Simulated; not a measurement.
# C₈H₁₈N₂: a spread of methods and bases

How do the results and run time of C₈H₁₈N₂ respond when the settings are drawn wide?

The runs use an electronic-structure code, Gaussian basis; the settings change from run to run.

### 1 The molecule

An earlier PBE0-D4 in a triple-zeta def2 set relaxation fixed the geometry.

SMILES `CCCC/N=N/CCCC`, 28 atoms, charge 0, spin multiplicity 1.

Atoms are counted from 1 here; the program's logs count them from 0.

Bond lengths: C1–C2 1.518 Å, C1–H11 1.094 Å, C1–H12 1.094 Å, C1–H13 1.092 Å, C2–C3 1.520 Å, C2–H14 1.095 Å, C2–H15 1.096 Å, C3–C4 1.521 Å, C3–H16 1.095 Å, C3–H17 1.095 Å, C4–N5 1.455 Å, C4–H18 1.096 Å, C4–H19 1.095 Å, N5–N6 1.227 Å, N6–C7 1.455 Å, C7–C8 1.519 Å, C7–H20 1.096 Å, C7–H21 1.096 Å and more. Angles: C2–C1–H11 111.2°, C2–C1–H12 111.1°, C2–C1–H13 111.6°, H11–C1–H12 107.5°, H11–C1–H13 107.7°, H12–C1–H13 107.7°, C1–C2–C3 112.6°, C1–C2–H14 109.7°, C1–C2–H15 109.9°, C3–C2–H14 109.4°, C3–C2–H15 109.2°, H14–C2–H15 106.0°, C2–C3–C4 113.5°, C2–C3–H16 109.6°, C2–C3–H17 109.8°, C4–C3–H16 108.3°, C4–C3–H17 108.9°, H16–C3–H17 106.6° and more.

### 2 PBEsol/pcseg-2

The input, in.yaml:

```yaml
crystal:
  periodic: [false, false, false]
  atoms:
    - {symbol: C, position_ang: [-2.061406, -3.351246, 0.205771]}
    - {symbol: C, position_ang: [-1.846670, -1.909570, -0.219527]}
    - {symbol: C, position_ang: [-2.881130, -0.966362, 0.372508]}
    - {symbol: C, position_ang: [-2.707327, 0.477890, -0.070184]}
    - {symbol: N, position_ang: [-1.479382, 1.026345, 0.484945]}
    - {symbol: N, position_ang: [-0.702627, 1.455666, -0.362567]}
    - {symbol: C, position_ang: [0.534221, 1.977322, 0.198005]}
    - {symbol: C, position_ang: [1.710352, 1.152965, -0.297369]}
    - {symbol: C, position_ang: [3.048311, 1.723606, 0.141957]}
    - {symbol: C, position_ang: [4.225052, 0.889878, -0.333863]}
    - {symbol: H, position_ang: [-3.044948, -3.713493, -0.107134]}
    - {symbol: H, position_ang: [-2.004921, -3.453183, 1.293213]}
    - {symbol: H, position_ang: [-1.310040, -4.014158, -0.229084]}
    - {symbol: H, position_ang: [-0.845248, -1.582722, 0.078066]}
    - {symbol: H, position_ang: [-1.875723, -1.835239, -1.312717]}
    - {symbol: H, position_ang: [-3.885663, -1.294912, 0.084578]}
    - {symbol: H, position_ang: [-2.838886, -1.009591, 1.466325]}
    - {symbol: H, position_ang: [-2.706936, 0.569723, -1.162628]}
    - {symbol: H, position_ang: [-3.523341, 1.083252, 0.338638]}
    - {symbol: H, position_ang: [0.633202, 3.005929, -0.166936]}
    - {symbol: H, position_ang: [0.484941, 1.988952, 1.292713]}
    - {symbol: H, position_ang: [1.668564, 1.092623, -1.390079]}
    - {symbol: H, position_ang: [1.605750, 0.127104, 0.074256]}
    - {symbol: H, position_ang: [3.145036, 2.747844, -0.236073]}
    - {symbol: H, position_ang: [3.069487, 1.800559, 1.234912]}
    - {symbol: H, position_ang: [4.244142, 0.822686, -1.425104]}
    - {symbol: H, position_ang: [5.176450, 1.317759, -0.010148]}
    - {symbol: H, position_ang: [4.168729, -0.129619, 0.057513]}
basis:
  gaussian: {orbitals: pcseg-2}
hamiltonian: {xc: {name: PBEsol}}
output: {forces: true}
```

Started as:

```sh
$ dft run in.yaml --threads 4 --pin off --events-out ev --progress --plain --max-ram 41984MiB --backend cuda --devices 0, --max-vram 37GiB
```

Output, shortened:

```text
Functional definition: PBEsol
  name "PBEsol"
  cite "Perdew et al., Phys. Rev. Lett. 100, 136406 (2008) doi:10.1103/PhysRevLett.100.136406"
  cite "Perdew, Burke & Ernzerhof, Phys. Rev. Lett. 77, 3865 (1996) doi:10.1103/PhysRevLett.77.3865"
  parent pbesol
[...]
2520 factors; their error is unknown
[...]
mean field -11508.61169452 eV, -422.9336789564 hartree, gradient 9.6e-6 eV, S^2 0.000000; 0 other end points of the search recorded, 0 dependent functions left out
[...]
reference -11508.61177737 eV, -422.9336820011 hartree; 40, 40 occupied and 512, 512 virtual orbitals, 2520 factors
Total energy: -11508.61177737 eV, -422.9336820011 hartree
Atom 0 at    -2.061406    -3.351246     0.205771 Å, force     0.041839     0.235436    -0.073674 eV/Å
Atom 1 at    -1.846670    -1.909570    -0.219527 Å, force    -0.222485    -0.098805     0.164306 eV/Å
Atom 2 at    -2.881130    -0.966362     0.372508 Å, force     0.195907     0.051040    -0.158638 eV/Å
Atom 3 at    -2.707327     0.477890    -0.070184 Å, force     0.137787    -0.174571     0.155800 eV/Å
Atom 4 at    -1.479382     1.026345     0.484945 Å, force    -0.578870    -0.315435     0.667898 eV/Å
Atom 5 at    -0.702627     1.455666    -0.362567 Å, force     0.560682     0.334876    -0.676724 eV/Å
Atom 6 at     0.534221     1.977322     0.198005 Å, force     0.021172    -0.208589    -0.154178 eV/Å
[...]
Atom 12 at    -1.310040    -4.014158    -0.229084 Å, force     0.203437    -0.194733    -0.115623 eV/Å
Atom 13 at    -0.845248    -1.582722     0.078066 Å, force     0.294233     0.113057     0.083142 eV/Å
Atom 14 at    -1.875723    -1.835239    -1.312717 Å, force    -0.003658     0.034901    -0.314656 eV/Å
Atom 15 at    -3.885663    -1.294912     0.084578 Å, force    -0.291559    -0.097907    -0.077377 eV/Å
Atom 16 at    -2.838886    -1.009591     1.466325 Å, force     0.013824    -0.017102     0.324186 eV/Å
Atom 17 at    -2.706936     0.569723    -1.162628 Å, force     0.014418     0.034681    -0.359793 eV/Å
Atom 18 at    -3.523341     1.083252     0.338638 Å, force    -0.239224     0.180246     0.133047 eV/Å
Atom 19 at     0.633202     3.005929    -0.166936 Å, force     0.039383     0.303974    -0.124651 eV/Å
Atom 20 at     0.484941     1.988952     1.292713 Å, force    -0.023314    -0.001364     0.359461 eV/Å
Atom 21 at     1.668564     1.092623    -1.390079 Å, force    -0.010592    -0.025343    -0.324785 eV/Å
Atom 22 at     1.605750     0.127104     0.074256 Å, force    -0.031022    -0.297362     0.106955 eV/Å
Atom 23 at     3.145036     2.747844    -0.236073 Å, force     0.017294     0.298423    -0.101557 eV/Å
Atom 24 at     3.069487     1.800559     1.234912 Å, force    -0.000499     0.031586     0.312857 eV/Å
Atom 25 at     4.244142     0.822686    -1.425104 Å, force     0.007613    -0.023701    -0.305794 eV/Å
Atom 26 at     5.176450     1.317759    -0.010148 Å, force     0.270378     0.110510     0.085921 eV/Å
Atom 27 at     4.168729    -0.129619     0.057513 Å, force    -0.012957    -0.287666     0.105868 eV/Å
Dipole moment:     0.064880    -0.043701    -0.004052 e Å
```

Wall time 10 s (1 × H100 (card shared with other runs) with 4 threads of AMD EPYC 7R13, shared host).

Largest force 0.940 eV/Å, dipole 0.38 D.

### 3 BHLYP/def2-mTZVPP

Set apart from the defaults: coordinates scaled by 1.25, D3(BJ) dispersion.

The input, in.yaml:

```yaml
crystal:
  periodic: [false, false, false]
  atoms:
    - {symbol: C, position_ang: [-2.576757, -4.189057, 0.257214]}
    - {symbol: C, position_ang: [-2.308338, -2.386962, -0.274409]}
    - {symbol: C, position_ang: [-3.601413, -1.207953, 0.465635]}
    - {symbol: C, position_ang: [-3.384159, 0.597363, -0.087730]}
    - {symbol: N, position_ang: [-1.849227, 1.282931, 0.606182]}
    - {symbol: N, position_ang: [-0.878283, 1.819582, -0.453209]}
    - {symbol: C, position_ang: [0.667776, 2.471653, 0.247506]}
    - {symbol: C, position_ang: [2.137940, 1.441206, -0.371711]}
    - {symbol: C, position_ang: [3.810389, 2.154507, 0.177447]}
    - {symbol: C, position_ang: [5.281315, 1.112348, -0.417329]}
    - {symbol: H, position_ang: [-3.806184, -4.641866, -0.133918]}
    - {symbol: H, position_ang: [-2.506151, -4.316478, 1.616516]}
    - {symbol: H, position_ang: [-1.637550, -5.017698, -0.286355]}
    - {symbol: H, position_ang: [-1.056560, -1.978402, 0.097582]}
    - {symbol: H, position_ang: [-2.344654, -2.294048, -1.640896]}
    - {symbol: H, position_ang: [-4.857079, -1.618640, 0.105722]}
    - {symbol: H, position_ang: [-3.548608, -1.261988, 1.832906]}
    - {symbol: H, position_ang: [-3.383670, 0.712154, -1.453285]}
    - {symbol: H, position_ang: [-4.404176, 1.354065, 0.423297]}
    - {symbol: H, position_ang: [0.791503, 3.757411, -0.208670]}
    - {symbol: H, position_ang: [0.606177, 2.486190, 1.615891]}
    - {symbol: H, position_ang: [2.085705, 1.365779, -1.737598]}
    - {symbol: H, position_ang: [2.007188, 0.158881, 0.092820]}
    - {symbol: H, position_ang: [3.931295, 3.434805, -0.295091]}
    - {symbol: H, position_ang: [3.836858, 2.250699, 1.543640]}
    - {symbol: H, position_ang: [5.305177, 1.028358, -1.781380]}
    - {symbol: H, position_ang: [6.470563, 1.647199, -0.012684]}
    - {symbol: H, position_ang: [5.210912, -0.162024, 0.071891]}
basis:
  gaussian: {orbitals: def2-mTZVPP}
hamiltonian: {xc: {name: BHLYP}, dispersion: d3bj}
output: {forces: true}
```

Launched as before.

Output, shortened:

```text
Functional definition: BHLYP
  name "BHLYP"
  cite "Becke, J. Chem. Phys. 98, 1372 (1993) doi:10.1063/1.464304"
  cite "Becke, Phys. Rev. A 38, 3098 (1988) doi:10.1103/PhysRevA.38.3098"
  cite "Lee, Yang & Parr, Phys. Rev. B 37, 785 (1988) doi:10.1103/PhysRevB.37.785"
[...]
2730 factors; integrals over basis functions are off by at most 1.1e-3 eV
[...]
mean field -11536.58500168 eV, -423.9616790337 hartree, gradient 8.1e-5 eV, S^2 0.000000; 0 other end points of the search recorded, 0 dependent functions left out
[...]
reference -11536.58530755 eV, -423.9616902739 hartree; 40, 40 occupied and 250, 250 virtual orbitals, 2730 factors
Total energy: -11537.31460862 eV, -423.9884915941 hartree
Atom 0 at    -2.576757    -4.189057     0.257214 Å, force    -0.319706    -0.705592     0.364605 eV/Å
[...]
Atom 18 at    -4.404176     1.354065     0.423297 Å, force     3.774368    -2.675785    -1.654664 eV/Å
Atom 19 at     0.791503     3.757411    -0.208670 Å, force    -0.603328    -4.665335     1.472634 eV/Å
Atom 20 at     0.606177     2.486190     1.615891 Å, force     0.187662    -0.178103    -4.910165 eV/Å
Atom 21 at     2.085705     1.365779    -1.737598 Å, force     0.192453     0.431653     4.878602 eV/Å
Atom 22 at     2.007188     0.158881     0.092820 Å, force     0.459032     4.635512    -1.513162 eV/Å
Atom 23 at     3.931295     3.434805    -0.295091 Å, force    -0.425231    -4.610679     1.527502 eV/Å
Atom 24 at     3.836858     2.250699     1.543640 Å, force    -0.108789    -0.508297    -4.854526 eV/Å
Atom 25 at     5.305177     1.028358    -1.781380 Å, force    -0.211872     0.391322     4.880781 eV/Å
Atom 26 at     6.470563     1.647199    -0.012684 Å, force    -4.363576    -1.759493    -1.355363 eV/Å
Atom 27 at     5.210912    -0.162024     0.071891 Å, force     0.120010     4.603401    -1.677221 eV/Å
Dipole moment:     0.101251    -0.117297    -0.004398 e Å
```

Run time: 8 s. Hardware: 1 × H100 (card shared with other runs) with 4 threads of AMD EPYC 7R13, shared host.

Largest force 8.235 eV/Å, dipole 0.74 D.

### 4 BLYP/6-31G*

Set apart from the defaults: multiplicity 3, finite nuclei, D4 dispersion, the search for lower states set to full.

The input, in.yaml:

```yaml
crystal:
  periodic: [false, false, false]
  atoms:
    - {symbol: C, position_ang: [-2.061406, -3.351246, 0.205771]}
    - {symbol: C, position_ang: [-1.846670, -1.909570, -0.219527]}
    - {symbol: C, position_ang: [-2.881130, -0.966362, 0.372508]}
    - {symbol: C, position_ang: [-2.707327, 0.477890, -0.070184]}
    - {symbol: N, position_ang: [-1.479382, 1.026345, 0.484945]}
    - {symbol: N, position_ang: [-0.702627, 1.455666, -0.362567]}
    - {symbol: C, position_ang: [0.534221, 1.977322, 0.198005]}
    - {symbol: C, position_ang: [1.710352, 1.152965, -0.297369]}
    - {symbol: C, position_ang: [3.048311, 1.723606, 0.141957]}
    - {symbol: C, position_ang: [4.225052, 0.889878, -0.333863]}
    - {symbol: H, position_ang: [-3.044948, -3.713493, -0.107134]}
    - {symbol: H, position_ang: [-2.004921, -3.453183, 1.293213]}
    - {symbol: H, position_ang: [-1.310040, -4.014158, -0.229084]}
    - {symbol: H, position_ang: [-0.845248, -1.582722, 0.078066]}
    - {symbol: H, position_ang: [-1.875723, -1.835239, -1.312717]}
    - {symbol: H, position_ang: [-3.885663, -1.294912, 0.084578]}
    - {symbol: H, position_ang: [-2.838886, -1.009591, 1.466325]}
    - {symbol: H, position_ang: [-2.706936, 0.569723, -1.162628]}
    - {symbol: H, position_ang: [-3.523341, 1.083252, 0.338638]}
    - {symbol: H, position_ang: [0.633202, 3.005929, -0.166936]}
    - {symbol: H, position_ang: [0.484941, 1.988952, 1.292713]}
    - {symbol: H, position_ang: [1.668564, 1.092623, -1.390079]}
    - {symbol: H, position_ang: [1.605750, 0.127104, 0.074256]}
    - {symbol: H, position_ang: [3.145036, 2.747844, -0.236073]}
    - {symbol: H, position_ang: [3.069487, 1.800559, 1.234912]}
    - {symbol: H, position_ang: [4.244142, 0.822686, -1.425104]}
    - {symbol: H, position_ang: [5.176450, 1.317759, -0.010148]}
    - {symbol: H, position_ang: [4.168729, -0.129619, 0.057513]}
basis:
  gaussian: {orbitals: "6-31G*", nuclear_model: gaussian}
magnetization: {spin_polarized: true, initial_magnetization: 2}
hamiltonian: {xc: {name: BLYP}, dispersion: d4}
scf: {lower_state_search: full}
output: {forces: true}
```

Started as:

```sh
$ dft run in.yaml --threads 4 --pin off --events-out ev --progress --plain --max-ram 41984MiB --backend cpu
```

Output, shortened:

```text
Functional definition: BLYP
  name "BLYP"
  cite "Becke, Phys. Rev. A 38, 3098 (1988) doi:10.1103/PhysRevA.38.3098"
  cite "Lee, Yang & Parr, Phys. Rev. B 37, 785 (1988) doi:10.1103/PhysRevB.37.785"
[...]
2488 factors; their error is unknown
[...]
mean field -11559.85558715 eV, -424.8168572763 hartree, gradient 7.4e-6 eV, S^2 2.003460; 6 other end points of the search recorded, 0 dependent functions left out
[...]
reference -11559.85602110 eV, -424.8168732235 hartree; 41, 39 occupied and 145, 147 virtual orbitals, 2488 factors
Total energy: -11561.14329849 eV, -424.8641797953 hartree
Atom 0 at    -2.061406    -3.351246     0.205771 Å, force     0.000501    -0.217126     0.020911 eV/Å
Atom 1 at    -1.846670    -1.909570    -0.219527 Å, force     0.174823     0.037043    -0.090900 eV/Å
Atom 2 at    -2.881130    -0.966362     0.372508 Å, force    -0.248257    -0.101944    -0.081955 eV/Å
[...]
Atom 18 at    -3.523341     1.083252     0.338638 Å, force    -0.569817     0.125671    -0.098168 eV/Å
Atom 19 at     0.633202     3.005929    -0.166936 Å, force     0.270480     0.467541     0.100605 eV/Å
Atom 20 at     0.484941     1.988952     1.292713 Å, force    -0.076998     0.054112     0.141138 eV/Å
Atom 21 at     1.668564     1.092623    -1.390079 Å, force    -0.026025    -0.009180    -0.332138 eV/Å
Atom 22 at     1.605750     0.127104     0.074256 Å, force    -0.060962    -0.330347     0.087418 eV/Å
Atom 23 at     3.145036     2.747844    -0.236073 Å, force     0.039211     0.350718    -0.102768 eV/Å
Atom 24 at     3.069487     1.800559     1.234912 Å, force     0.018649     0.042543     0.375955 eV/Å
Atom 25 at     4.244142     0.822686    -1.425104 Å, force     0.019886    -0.033785    -0.360645 eV/Å
Atom 26 at     5.176450     1.317759    -0.010148 Å, force     0.342732     0.124444     0.095041 eV/Å
Atom 27 at     4.168729    -0.129619     0.057513 Å, force    -0.003158    -0.343104     0.117369 eV/Å
Dipole moment:     0.046636    -0.016275     0.000505 e Å
```

Run time: 25 s. Hardware: 4 threads of AMD EPYC 7R13, shared host.

Largest force 4.452 eV/Å, dipole 0.24 D, ⟨S²⟩ 2.003.

### 5 CCSD(T)/def2-mTZVPP

Edit in.yaml of step 4 so:

```diff
@@ -32,6 +32,4 @@
 basis:
-  gaussian: {orbitals: "6-31G*", nuclear_model: gaussian}
-magnetization: {spin_polarized: true, initial_magnetization: 2}
-hamiltonian: {xc: {name: BLYP}, dispersion: d4}
-scf: {lower_state_search: full}
-output: {forces: true}
+  gaussian: {orbitals: def2-mTZVPP}
+hamiltonian: {xc: {name: HF}}
+correlation: {method: ccsd_t}
```

Started as:

```sh
$ dft run in.yaml --threads 4 --pin off --events-out ev --progress --plain --max-ram 41984MiB --backend cuda --devices 0, --max-vram 37GiB
```

Output, shortened:

```text
Functional definition: HF
  name "HF"
  cite "Fock, Z. Phys. 61, 126 (1930) doi:10.1007/BF01340294"
  parent pbe
[...]
2706 factors; integrals over basis functions are off by at most 1.3e-3 eV
[...]
mean field -11494.45581829 eV, -422.4134601001 hartree, gradient 1.1e-6 eV, S^2 0.000000; 0 other end points of the search recorded, 0 dependent functions left out; unrestricted orbitals would lower it
10 core orbitals not correlated: weight in the atoms' cores, before any rotation towards them, 1.000 or more for the frozen orbitals, at most 0.000 for the correlated occupied ones
reference -11494.45581829 eV, -422.4134601001 hartree; 30, 30 occupied and 250, 250 virtual orbitals, 2706 factors
second order -42.38461476 eV of doubles, -0.00000000 eV of singles
cycle   1  -43.81192337 eV  change    -1.4e0 eV  update   1.4e-1
[...]
cycle   8  -45.23103928 eV  change   -2.5e-5 eV  update   7.1e-5
perturbative correction -1.70241127 eV, -0.0625624601 hartree
Total energy: -11541.38926884 eV, -424.1382325951 hartree
```

Run time: 24 s. Hardware: 1 × H100 (card shared with other runs) with 4 threads of AMD EPYC 7R13, shared host.

T1 0.010.

### 6 wB97X/def2-mTZVPP

Edit in.yaml of step 5 so:

```diff
@@ -33,3 +33,3 @@
   gaussian: {orbitals: def2-mTZVPP}
-hamiltonian: {xc: {name: HF}}
-correlation: {method: ccsd_t}
+hamiltonian: {xc: {name: wB97X}}
+output: {forces: true}
```

Launched as before.

Output, shortened:

```text
Functional definition: wB97X
  name "wB97X"
  cite "Chai & Head-Gordon, J. Chem. Phys. 128, 084106 (2008) doi:10.1063/1.2834918"
  cite "Becke, J. Chem. Phys. 107, 8554 (1997) doi:10.1063/1.475007"
[...]
  # The coefficients of nought are those of the uniform gas.
[...]
      + exact_x_lr(omega)
[...]
      + integral(e_c_pw_opposite_spin*poly(b97_u_opposite, 1, cos1, cos2, cos3, cos4))
2706 factors; integrals over basis functions are off by at most 1.3e-3 eV
630 factors; integrals over basis functions are off by at most 6.4e-6 eV
[...]
mean field -11569.91294484 eV, -425.1864583541 hartree, gradient 5.4e-5 eV, S^2 0.000000; 0 other end points of the search recorded, 0 dependent functions left out
[...]
reference -11569.91290050 eV, -425.1864567247 hartree; 40, 40 occupied and 250, 250 virtual orbitals, 2706 factors
Total energy: -11569.91290050 eV, -425.1864567247 hartree
[...]
Atom 18 at    -3.523341     1.083252     0.338638 Å, force     0.018329    -0.000918    -0.019344 eV/Å
Atom 19 at     0.633202     3.005929    -0.166936 Å, force    -0.012748    -0.006880     0.015073 eV/Å
Atom 20 at     0.484941     1.988952     1.292713 Å, force    -0.004934    -0.002146    -0.006944 eV/Å
Atom 21 at     1.668564     1.092623    -1.390079 Å, force     0.003378     0.005237    -0.004674 eV/Å
Atom 22 at     1.605750     0.127104     0.074256 Å, force    -0.002617    -0.013160     0.004944 eV/Å
Atom 23 at     3.145036     2.747844    -0.236073 Å, force     0.004349    -0.005085    -0.003889 eV/Å
Atom 24 at     3.069487     1.800559     1.234912 Å, force     0.002633    -0.005156    -0.000951 eV/Å
Atom 25 at     4.244142     0.822686    -1.425104 Å, force    -0.003574     0.003691    -0.002264 eV/Å
Atom 26 at     5.176450     1.317759    -0.010148 Å, force    -0.004914     0.001061    -0.000176 eV/Å
Atom 27 at     4.168729    -0.129619     0.057513 Å, force    -0.003811    -0.000101     0.003721 eV/Å
Dipole moment:     0.051249    -0.039982    -0.001934 e Å
```

Wall time 9 s (1 × H100 (card shared with other runs) with 4 threads of AMD EPYC 7R13, shared host).

Largest force 0.259 eV/Å, dipole 0.31 D.

### 7 BLYP/aug-cc-pVTZ

Options: D3(BJ) with three-body dispersion.

Edit in.yaml of step 6 so:

```diff
@@ -32,4 +32,4 @@
 basis:
-  gaussian: {orbitals: def2-mTZVPP}
-hamiltonian: {xc: {name: wB97X}}
+  gaussian: {orbitals: aug-cc-pVTZ}
+hamiltonian: {xc: {name: BLYP}, dispersion: d3bjatm}
 output: {forces: true}
```

Launched as before.

Output, shortened:

```text
Functional definition: BLYP
  name "BLYP"
  cite "Becke, Phys. Rev. A 38, 3098 (1988) doi:10.1103/PhysRevA.38.3098"
  cite "Lee, Yang & Parr, Phys. Rev. B 37, 785 (1988) doi:10.1103/PhysRevB.37.785"
[...]
3138 factors; their error is unknown
[...]
mean field -11567.13043011 eV, -425.0842028239 hartree, gradient 2.3e-5 eV, S^2 0.000000; 0 other end points of the search recorded, 0 dependent functions left out
[...]
reference -11567.13109663 eV, -425.0842273180 hartree; 40, 40 occupied and 834, 834 virtual orbitals, 3138 factors
Total energy: -11568.41102030 eV, -425.1312636455 hartree
Atom 0 at    -2.061406    -3.351246     0.205771 Å, force    -0.011841    -0.297864     0.064644 eV/Å
Atom 1 at    -1.846670    -1.909570    -0.219527 Å, force     0.234463     0.066828    -0.172971 eV/Å
Atom 2 at    -2.881130    -0.966362     0.372508 Å, force    -0.256347    -0.106615     0.180413 eV/Å
[...]
Atom 18 at    -3.523341     1.083252     0.338638 Å, force    -0.115849     0.089869     0.045634 eV/Å
Atom 19 at     0.633202     3.005929    -0.166936 Å, force     0.013179     0.140660    -0.042540 eV/Å
Atom 20 at     0.484941     1.988952     1.292713 Å, force     0.008871     0.017339     0.151287 eV/Å
Atom 21 at     1.668564     1.092623    -1.390079 Å, force     0.000145    -0.018591    -0.133623 eV/Å
Atom 22 at     1.605750     0.127104     0.074256 Å, force    -0.020030    -0.127524     0.038913 eV/Å
Atom 23 at     3.145036     2.747844    -0.236073 Å, force     0.013640     0.139003    -0.041741 eV/Å
Atom 24 at     3.069487     1.800559     1.234912 Å, force     0.006269     0.019481     0.142284 eV/Å
Atom 25 at     4.244142     0.822686    -1.425104 Å, force     0.014242    -0.016499    -0.150433 eV/Å
Atom 26 at     5.176450     1.317759    -0.010148 Å, force     0.142575     0.048149     0.038503 eV/Å
Atom 27 at     4.168729    -0.129619     0.057513 Å, force     0.003967    -0.144293     0.048346 eV/Å
Dipole moment:     0.063911    -0.042217    -0.004377 e Å
```

Wall time 13 s (1 × H100 (card shared with other runs) with 4 threads of AMD EPYC 7R13, shared host).

Largest force 1.126 eV/Å, dipole 0.37 D.

[end of part 1 of 2]
